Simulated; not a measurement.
# Cu3Pd: response to strain

Aim: deform Cu3Pd (equal xx and yy strain of -1 %) and compute stress, forces and field gradients with LAPW, PAW and all-electron datasets made for the crystal.

Method: DFT PBEsol, scalar-relativistic.

**1. The structure to begin with**

The structure is cubic, space group Pm-3m (No. 221). Conventional cell: a = 3.722 Å, b = 3.722 Å, c = 3.722 Å, α = 90.00°, β = 90.00°, γ = 90.00°. Cu (site symmetry 4/mmm) has 8 Cu at 2.63 Å and 4 Pd at 2.63 Å in its first shell of neighbours. Pd (site symmetry m-3m) is surrounded by 12 Cu at 2.63 Å.

Structure file:

```
CELL_PARAMETERS angstrom
3.72200 0.00000 0.00000
0.00000 3.72200 0.00000
0.00000 0.00000 3.72200
ATOMIC_POSITIONS crystal
Cu 0.00000 0.50000 0.50000
Cu 0.50000 0.00000 0.50000
Cu 0.50000 0.50000 0.00000
Pd 0.00000 0.00000 0.00000
```

Atoms are numbered in the order of the input: Cu1, Cu2, Cu3, Pd4.

**2. The deformed structure**

Space group Pm-3m before, P4/mmm after.

**3. Full-potential LAPW**

File input.yaml:

```yaml
crystal:
  lattice:
    - [3.68478, 0.0, 0.0]
    - [0.0, 3.68478, 0.0]
    - [0.0, 0.0, 3.722]
  atoms:
    - { symbol: Cu, position: [0.0, 0.5, 0.5] }
    - { symbol: Cu, position: [0.5, 0.0, 0.5] }
    - { symbol: Cu, position: [0.5, 0.5, 0.0] }
    - { symbol: Pd, position: [0.0, 0.0, 0.0] }
kpoints:
  mp_grid: { grid: [9, 9, 9] }
  band_path:
    path:
      - [0.0, 0.0, 0.0]
      - [0.0, 0.5, 0.0]
      - [0.5, 0.5, 0.0]
      - [0.0, 0.0, 0.0]
      - [0.0, 0.0, 0.5]
      - [0.0, 0.5, 0.5]
      - [0.5, 0.5, 0.5]
      - [0.0, 0.0, 0.5]
      - [0.0, 0.5, 0.0]
    npoints: 5
scf:
  occupations: { method: fermi_dirac, width: 0.05 }
hamiltonian:
  xc: pbesol
  pseudopotentials: { kind: all_electron, lapw: { basis_error: 0.0005 } }
output:
  forces: true
  stress: true
  eigenvalues: true
```

On the command line:

```bash
$ dft run input.yaml --threads 1 --pin off --max-ram 4096MiB --backend cpu --events-out ev --progress --plain --runs-dir out
```

The log of the run, cut to the lines that bear on the results:

```text
LAPW: plane waves up to 9.068 Å⁻¹, error target 5.0e-4 eV per atom; small_component_spin mean_spin; Cu in spheres of 1.285 Å, 19 of its electrons in bands, Dirac shells []; Pd in spheres of 1.320 Å, 28 of its electrons in bands, Dirac shells []
[...]
Pseudopotentials: kind: all_electron
Pseudopotential: Cu, LAPW, valence charge 19, Koelling and Harmon's equation, gaussian nucleus
Pseudopotential: Pd, LAPW, valence charge 28, Koelling and Harmon's equation, gaussian nucleus
Functional definition: PBEsol
[...]
Crystal: 4 atoms, lattice volume = 50.536 Å³
Basis set: ecut = 313.2882168084853 eV, 619 PW (Γ), exchange–correlation at level 2
Bands: 51, of which v1, the nominal top of the filled ones, is band 43 counted from 1 (42 counted from 0)
Symmetry: 16 space group operations
Space group: P4/mmm (ITA 123), of the structure as read, at distance tolerance 3.7e-5 Å
k-points: 75 of 729
[...]
SCF iter   1: F=—  HF=-272238.651572 eV  |F-HF|=—  |Δ(HF+E_count)|=         —  Δρ=6.88e-2  dr2=2.98e0  ethr=3.50e-3  ⟨swp⟩=2.0  Hψ=26027  notcnv=0
[...]
the basis was enlarged: its passes take 131.9 KiB over the memory plan, 1 of 1 planned eigensolver slots
[...]
SCF iter  14: F=-272234.538500 eV  HF=-272234.538500 eV  |F-HF|=4.54e-9  |Δ(HF+E_count)|=   4.52e-8  Δρ=1.81e-6  dr2=2.18e-9  ethr=3.57e-11  ⟨swp⟩=2.0  Hψ=10998  notcnv=0
[...]
NSCF: frozen V_eff on 41 k-points
SCF converged after 14 iterations
Free energy (F): -272234.538500 eV
[...]
E sigma→0 (E₀):  -272234.532249 eV
Entropy (-TS):   -0.012504 eV (-3.126 meV/atom)
Fermi energy:    17.576664 eV
[...]
--- Forces (eV/Å), atoms counted from 1 ---
  atom   1  Cu     0.00000000     0.00000000     0.00000000
  atom   2  Cu    -0.00000000     0.00000000     0.00000000
  atom   3  Cu     0.00000000    -0.00000000     0.00000000
  atom   4  Pd    -0.00000000    -0.00000000     0.00000000
[...]
--- Stress (GPa, compression-positive) ---
       -5.374908       0.000000       0.000000
        0.000000      -5.374908       0.000000
        0.000000       0.000000      -5.966624
  P = ⅓ Tr σ = -5.5721 GPa (-55.721 kbar)
--- Band table (eV; the first three rows and the last of 75) ---
[...]
```

Run time: 54 s. Hardware: 1 thread of Intel Xeon 6975P-C (Granite Rapids), shared host; peak memory 0.88 GiB.

In short: pressure -5.57 GPa; no gap.

**4. Frozen-core PAW**

File input.yaml:

```yaml
crystal:
  lattice:
    - [3.68478, 0.0, 0.0]
    - [0.0, 3.68478, 0.0]
    - [0.0, 0.0, 3.722]
  atoms:
    - { symbol: Cu, position: [0.0, 0.5, 0.5] }
    - { symbol: Cu, position: [0.5, 0.0, 0.5] }
    - { symbol: Cu, position: [0.5, 0.5, 0.0] }
    - { symbol: Pd, position: [0.0, 0.0, 0.0] }
kpoints:
  mp_grid: { grid: [9, 9, 9] }
scf:
  occupations: { method: fermi_dirac, width: 0.05 }
hamiltonian:
  xc: pbesol
  pseudopotentials: { kind: paw }
output:
  forces: true
  stress: true
  eigenvalues: true
  efg: { contact_densities: true }
```

On the command line:

```bash
$ dft run input.yaml --threads 1 --pin off --max-ram 4096MiB --backend cpu --events-out ev --progress --plain --runs-dir out
```

The log of the run, cut to the lines that bear on the results:

```text
Pd: output.efg is read without spin–orbit coupling, which moves field gradients at and beside such atoms by some per cent and up to a factor of two; PAW files take it under magnetization.noncollinear and magnetization.spin_orbit
[...]
Pseudopotentials: kind: paw
Pseudopotential: Cu, paw, valence charge 19, recommended cutoff 420 eV (normal)
Pseudopotential: Pd, paw, valence charge 18, recommended cutoff 420 eV (normal)
[... 1 set-up line as earlier in the session ...]
[...]
Crystal: 4 atoms, lattice volume = 50.536 Å³
Basis set: ecut = 420 eV, 989 PW (Γ), exchange–correlation on 50×50×50 points (8 copies of the dense FFT grid, shifted against one another)
Bands: 45, of which v1, the nominal top of the filled ones, is band 38 counted from 1 (37 counted from 0)
[... 2 set-up lines as earlier in the session ...]
k-points: 75 of 729
[...]
--- Stress (GPa, compression-positive) ---
       -5.365032       0.000000       0.000000
        0.000000      -5.365032       0.000000
        0.000000       0.000000      -5.957379
  P = ⅓ Tr σ = -5.5625 GPa (-55.625 kbar)
--- PAW observables at the nuclei: V_zz in 10²¹ V/m², potentials from the cell's mean, atoms counted from 1 ---
  atom   1  Cu V_zz =    +2.414496   η = 0.0199   by run symmetry: allowed
            electrostatic potential = -3762.945811 V   contact ρ = 147254.285137 e/Å³
  atom   2  Cu V_zz =    +2.414496   η = 0.0199   by run symmetry: allowed
            electrostatic potential = -3762.945811 V   contact ρ = 147254.285137 e/Å³
  atom   3  Cu V_zz =    +2.480672   η = 0.0000   by run symmetry: allowed
            electrostatic potential = -3762.964396 V   contact ρ = 147254.429219 e/Å³
  atom   4  Pd V_zz =    +0.038794   η = 0.0000   by run symmetry: allowed
            electrostatic potential = -7251.636732 V   contact ρ = 864352.054375 e/Å³
--- Band table (eV; the first three rows and the last of 75) ---
[...]
```

Run time: 5.2 s. Hardware: 1 thread of Intel Xeon 6975P-C (Granite Rapids), shared host; peak memory 0.53 GiB.

This run gives: pressure -5.56 GPa; no gap; Vzz Cu1 2.41 (η = 0.02), Cu3 2.48 (η = 0.00), Pd4 0.04 (η = 0.00) (10²¹ V/m²).

**5. Datasets made for this crystal**

input.yaml: that of step 4 with these lines changed.

```diff
@@ -16,3 +16,3 @@
   xc: pbesol
-  pseudopotentials: { kind: paw }
+  pseudopotentials: { kind: all_electron, datasets: crystal }
 output:
```

On the command line:

```bash
$ dft run input.yaml --threads 1 --pin off --max-ram 4096MiB --backend cpu --events-out ev --progress --plain --runs-dir out
```

The log of the run, cut to the lines that bear on the results:

```text
[...]
Pd: output.efg is read without spin–orbit coupling, which moves field gradients at and beside such atoms by some per cent and up to a factor of two; PAW files take it under magnetization.noncollinear and magnetization.spin_orbit
[...]
[... 1 set-up line as earlier in the session ...]
Pseudopotential: Cu, paw, valence charge 19, recommended cutoff 300 eV (normal), Koelling and Harmon's equation, gaussian nucleus
Pseudopotential: Pd, paw, valence charge 18, recommended cutoff 300 eV (normal), Koelling and Harmon's equation, gaussian nucleus
[... 1 set-up line as earlier in the session ...]
[...]
Crystal: 4 atoms, lattice volume = 50.536 Å³
Basis set: ecut = 300 eV, 619 PW (Γ), exchange–correlation on 48×48×48 points (8 copies of the dense FFT grid, shifted against one another)
Bands: 26, of which v1, the nominal top of the filled ones, is band 22 counted from 1 (21 counted from 0)
[...]
        0.000000      -5.375829       0.000000
        0.000000       0.000000      -5.967321
  P = ⅓ Tr σ = -5.5730 GPa (-55.730 kbar)
  It holds what live shells' own plane waves past their cutoff add
--- PAW observables at the nuclei: V_zz in 10²¹ V/m², potentials from the cell's mean, atoms counted from 1 ---
  atom   1  Cu V_zz =    +2.455654   η = 0.0244   by run symmetry: allowed
            electrostatic potential = -3761.461537 V   contact ρ = 147324.656837 e/Å³
  atom   2  Cu V_zz =    +2.455654   η = 0.0244   by run symmetry: allowed
            electrostatic potential = -3761.461537 V   contact ρ = 147324.656837 e/Å³
  atom   3  Cu V_zz =    +2.517739   η = 0.0000   by run symmetry: allowed
            electrostatic potential = -3761.477067 V   contact ρ = 147324.801553 e/Å³
  atom   4  Pd V_zz =    +0.037029   η = 0.0000   by run symmetry: allowed
            electrostatic potential = -7249.823080 V   contact ρ = 864353.571699 e/Å³
--- Band table (eV; the first three rows and the last of 75) ---
[... band rows left out ...]
[...]
```

Run time: 18 s. Hardware: 1 thread of Intel Xeon 6975P-C (Granite Rapids), shared host; peak memory 0.87 GiB.

This run gives: pressure -5.57 GPa; no gap; Vzz Cu1 2.46 (η = 0.02), Cu3 2.52 (η = 0.00), Pd4 0.04 (η = 0.00) (10²¹ V/m²).

**6. Stress and forces compared**

Stress (GPa, compression positive):

```tsv
method	xx	yy	zz	yz	xz	xy
LAPW	-5.37	-5.37	-5.97	0.00	0.00	0.00
PAW	-5.37	-5.37	-5.96	0.00	0.00	0.00
crystal datasets	-5.38	-5.38	-5.97	0.00	0.00	0.00
```

| method | pressure (GPa) | Vzz Cu1 (10²¹ V/m²) | Vzz Cu3 (10²¹ V/m²) | Vzz Pd4 (10²¹ V/m²) | SCF cycles, by the record's count |
| --- | --- | --- | --- | --- | --- |
| LAPW | -5.57 | – | – | – | 14 |
| PAW | -5.56 | 2.41 | 2.48 | 0.04 | 7 |
| crystal datasets | -5.57 | 2.46 | 2.52 | 0.04 | 14 |

**7. Outcome**

| quantity | value |
| --- | --- |
| pressure | LAPW -5.57, PAW -5.56, crystal datasets -5.57 GPa |
| largest shear or deviatoric stress (LAPW) | 0.39 GPa |

What this shows: The largest part of the stress beyond the pressure is 0.39 GPa in size, in the zz component; the atoms are carried along and not relaxed. No run of the undeformed cell stands beside it, so pressure and stress hold what the given cell had before the change, as far as its symmetry allows. PAW: stress within 0.01 GPa of LAPW. Crystal datasets: stress within 0.01 GPa of LAPW.
